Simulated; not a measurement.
# AgBr: response to strain, part 2 of 2

AgBr is deformed so: equal xy, yz and zx engineering shear strains of -1 %. What stress and forces result, by LAPW, PAW and all-electron datasets made for the crystal?

DFT PBE; a database cell (COD). «Crystal datasets» are all-electron PAW datasets made for this crystal. Earlier steps stand in the parts before.

## 5. All-electron PAW on datasets made for the crystal

Contents of input.yaml:

```yaml
crystal:
  lattice:
    - [-0.0288605, 2.87161975, 2.87161975]
    - [2.87161975, -0.0288605, 2.87161975]
    - [2.87161975, 2.87161975, -0.0288605]
  atoms:
    - { symbol: Ag, position: [0.5, 0.5, 0.5] }
    - { symbol: Br, position: [0.0, 0.0, 0.0] }
kpoints:
  mp_grid: { grid: [7, 7, 7] }
scf:
  occupations: { method: fermi_dirac, width: 0.03 }
hamiltonian:
  xc: pbe
  pseudopotentials: { kind: all_electron, datasets: crystal }
output:
  forces: true
  stress: true
  eigenvalues: true
  efg: { contact_densities: true }
```

On the command line:

```
dft run input.yaml --threads 1 --pin off --max-ram 3072MiB --backend cpu --events-out ev --progress --plain --runs-dir out
```

Output:

```text
hamiltonian.pseudopotentials.datasets: crystal makes datasets for this crystal and solves the spheres of its atoms anew in each pass: cutoff 260.0 eV, the density's 1040.0 eV; for an error of 0.50 meV an atom under PBE, 1.0 meV for the cell; an energy difference from a run of another recipe may be off by several times the error for the cell, under r2SCAN by more, where some 0.1 meV an atom stays at smaller errors; Br in spheres of 1.376 Å, 7 of its electrons in bands; Ag in spheres of 1.376 Å, 11 of its electrons in bands, 8 on its site; only band paths and densities of states list, in semicore columns, the levels of the semicore shells that are solved separately: 4s of Ag, 4p of Ag
Ag: output.efg is read without spin–orbit coupling, which moves field gradients at and beside such atoms by some per cent and up to a factor of two; PAW files take it under magnetization.noncollinear and magnetization.spin_orbit
Engine: dft
Pseudopotentials: kind: all_electron
Pseudopotential: Ag, paw, valence charge 19, recommended cutoff 260 eV (normal), Koelling and Harmon's equation, gaussian nucleus
Pseudopotential: Br, paw, valence charge 7, recommended cutoff 260 eV (normal), Koelling and Harmon's equation, gaussian nucleus
Functional definition: PBE
  parameter kappa = 0.804
  parameter beta = 0.06672455060314922
  exchange = pbe_x(kappa = kappa, mu = beta*pi^2/3)
  correlation = pbe_c(beta = beta)
Crystal: 2 atoms, lattice volume = 48.074 Å³
Basis set: ecut = 260 eV, 459 PW (Γ), exchange–correlation on 48×48×48 points (8 copies of the dense FFT grid, shifted against one another)
Bands: 13, of which v1, the nominal top of the filled ones, is band 9 counted from 1 (8 counted from 0)
Symmetry: 12 space group operations
Space group: R-3m (ITA 166), of the structure as read, at distance tolerance 3.6e-5 Å
k-points: 44 of 343
Non-local potential: Ag, projectors of the file, l = 0: 1, l = 1: 1, l = 2: 2
Non-local potential: Br, projectors of the file, l = 0: 2, l = 1: 1
PAW form: soft (Blöchl's): semilocal exchange-correlation on the pseudo side does not see the compensation charge
PAW one-centre angular grid: Ag, 590 points (default); XC on its mesh's 1875 points in the sphere
PAW one-centre angular grid: Br, 110 points (default); XC on its mesh's 1905 points in the sphere
Initial density: superposition of atomic densities (neutral atoms: chi_scale 0, normalization atom)
Initial wavefunctions: pseudopotential atomic-orbital guess
Functional: x = pbe(κ = 0.804, μ = 0.2195149727645171), c = pbe(β = 0.06672455060314922)
iter 1 solved again at ethr=1.78e-3 eV; its pass at ethr=1.00e-1 eV (dr2=3.21e-1 eV) is discarded
SCF iter   1: F=—  HF=-215582.199302 eV  |F-HF|=—  |Δ(HF+E_count)|=         —  Δρ=1.76e-2  dr2=3.54e-1  ethr=1.78e-3  ⟨swp⟩=3.2  Hψ=3153  notcnv=0
preconditioner: auto → none  [insulator: Δε(μ)=0.634 eV  Ē_g=10.321 eV  σ=0.030 eV  W_gap=1.00  n_scr=14 (ndim 8)  ℏωp=22.7 eV  f_vac=0.000  D(μ)=0.00/eV (n_scr^D=0)  ε∞_Penn≈5.8]
SCF iter   2: F=—  HF=-215582.091554 eV  |F-HF|=—  |Δ(HF+E_count)|=   1.08e-1  Δρ=1.11e-2  dr2=4.60e-2  ethr=1.78e-3  ⟨swp⟩=3.1  Hψ=1594  notcnv=0
iter 3 solved again at ethr=2.56e-5 eV; its pass at ethr=2.56e-4 eV (dr2=4.60e-3 eV) is discarded
SCF iter   3: F=—  HF=-215582.077635 eV  |F-HF|=—  |Δ(HF+E_count)|=   1.39e-2  Δρ=3.24e-3  dr2=4.58e-3  ethr=2.56e-5  ⟨swp⟩=2.0  Hψ=2564  notcnv=0  defer=1
SCF iter   4: F=—  HF=-215582.077995 eV  |F-HF|=—  |Δ(HF+E_count)|=   3.60e-4  Δρ=1.66e-3  dr2=9.89e-4  ethr=2.54e-5  ⟨swp⟩=3.0  Hψ=1383  notcnv=0  defer=1
SCF iter   5: F=—  HF=-215582.078718 eV  |F-HF|=—  |Δ(HF+E_count)|=   7.24e-4  Δρ=3.74e-4  dr2=5.67e-5  ethr=5.49e-6  ⟨swp⟩=2.0  Hψ=1203  notcnv=0  defer=2
SCF iter   6: F=—  HF=-215582.078722 eV  |F-HF|=—  |Δ(HF+E_count)|=   4.14e-6  Δρ=1.37e-4  dr2=7.12e-6  ethr=3.15e-7  ⟨swp⟩=2.1  Hψ=976  notcnv=0  defer=1
SCF iter   7: F=—  HF=-215582.078725 eV  |F-HF|=—  |Δ(HF+E_count)|=   2.26e-6  Δρ=2.00e-5  dr2=1.64e-7  ethr=3.95e-8  ⟨swp⟩=2.7  Hψ=1013  notcnv=0  defer=1
SCF iter   8: F=-215582.078725 eV  HF=-215582.078725 eV  |F-HF|=6.40e-10  |Δ(HF+E_count)|=   2.58e-8  Δρ=1.46e-6  dr2=1.15e-9  ethr=9.13e-10  ⟨swp⟩=3.0  Hψ=1269  notcnv=0  defer=1
SCF 1 converged in 8 iterations: F = -215582.078729 eV  dr2 = 1.15e-9
  Residual-converged pass: ⟨swp⟩=3.2  Hψ=1239  notcnv=0  max |occ|·‖R‖ = 5.2e-6 eV (tolerance 5.3e-6 eV)  dr2=1.16e-9  dr2_onsite=7.37e-10  max |Δocc| = 2.0e-10
SCF converged after 8 iterations
Free energy (F): -215582.078729 eV
Harris-Foulkes:  -215582.078729 eV  (|F-HF|=6.40e-10)
Internal energy: -215582.078729 eV  (E = F + TS)
E sigma→0 (E₀):  -215582.078729 eV
Entropy (-TS):   -0.000000 eV (-0.000 meV/atom)
Past the cutoff: the bands carry plane waves up to 1.75 times it, of which those up to 1.5 times it add -0.000162 eV an atom, each by itself; the spheres take 0.000230 eV an atom off the energy for waves past 1.75 times it
By the cutoff:   a pressure is off by up to 0.006 GPa (1.2 times the spheres' own share and the shells' term, over an atom's volume, and 0.004 GPa: a bound that held against runs at twice the plane waves)
Past the cutoffs: a stress includes 0.0011 GPa for waves and charges beyond them, in addition to the slope of what the spheres take
In the spheres:  the bands' charges fall short by 2.8e-7 e at most (sound up to 1e-3), those of shells solved beside the bands by 3.1e-7 e (sound up to 5e-4)
Fermi energy:    10.116577 eV
--- Per-component energies (eV) ---
  The terms above E_closure are by the made datasets' own strengths, without shells solved beside the bands.
--- Forces (eV/Å), atoms counted from 1 ---
  atom   1  Ag    -0.00000000    -0.00000000     0.00000000
  atom   2  Br     0.00000000     0.00000000    -0.00000000
  max |Σ_I F_I| component: 4.18e-29 eV/Å
--- Stress (GPa, compression-positive) ---
        1.520513       0.067680       0.067680
        0.067680       1.520513       0.067680
        0.067680       0.067680       1.520513
  P = ⅓ Tr σ = 1.5205 GPa (15.205 kbar)
  It holds what live shells' own plane waves past their cutoff add
--- PAW observables at the nuclei: V_zz in 10²¹ V/m², potentials from the cell's mean, atoms counted from 1 ---
  atom   1  Ag V_zz =    +0.207512   η = 0.0000   by run symmetry: allowed
            electrostatic potential = -7475.947869 V   contact ρ = 948354.205625 e/Å³
  atom   2  Br V_zz =    -0.984555   η = 0.0000   by run symmetry: allowed
            electrostatic potential = -4909.655879 V   contact ρ = 293321.537887 e/Å³
--- Band table (eV; the first three rows and the last of 44) ---
  k-point 0: bands = ["-5.2154", "7.0243", "7.0243", "7.0375", "7.0375", "7.0470", "7.8625", "7.8625", "7.9370", "10.4381", "19.6297"]
  k-point 1: bands = ["-5.1413", "6.5586", "6.5616", "6.5899", "7.0835", "7.0953", "7.5053", "8.4237", "8.4592", "11.4641", "18.0964"]
  k-point 2: bands = ["-4.9659", "5.4421", "6.0153", "6.0568", "7.2032", "7.2168", "7.5265", "9.1897", "9.1972", "12.9420", "16.6235"]
  k-point 43: bands = ["-4.7633", "4.8345", "5.7036", "5.7278", "7.3129", "7.3299", "7.6599", "9.0492", "9.5854", "14.2210", "14.9155"]
```

Run time: 5.4 s. Hardware: 1 thread of Intel Xeon Platinum 8375C at 2.90GHz (Ice Lake), shared host; peak memory 0.48 GiB.

Result: pressure 1.52 GPa; gap on the k mesh 0.74 eV (an odd mesh misses the zone boundary); Vzz Ag1 0.21 (η = 0.00), Br2 -0.98 (η = 0.00) (10²¹ V/m²).

## 6. Side by side

Stress (GPa, compression positive):

```
          method    xx    yy    zz    yz    xz    xy
            LAPW  1.52  1.52  1.52  0.07  0.07  0.07
             PAW  1.52  1.52  1.52  0.07  0.07  0.07
crystal datasets  1.52  1.52  1.52  0.07  0.07  0.07
```

```
          method  pressure (GPa)  gap on the k mesh (eV)  Vzz Ag1 (10²¹ V/m²)  Vzz Br2 (10²¹ V/m²)  SCF cycles, all passes
            LAPW            1.52                    0.74                    –                    –                       7
             PAW            1.52                    0.74                 0.21                -0.99                       6
crystal datasets            1.52                    0.74                 0.21                -0.98                       8
```

## 7. Outcome

What follows sums up all 2 parts.

| quantity | value |
| --- | --- |
| pressure | LAPW 1.52, PAW 1.52, crystal datasets 1.52 GPa |
| largest shear or deviatoric stress (LAPW) | 0.07 GPa |

The largest part of the stress beyond the pressure is 0.07 GPa in size; the atoms are carried along and not relaxed. No run of the undeformed cell stands beside it, so the pressure holds what the given cell had before the change. PAW: stress within 0.01 GPa of LAPW. Crystal datasets: stress within 0.01 GPa of LAPW.
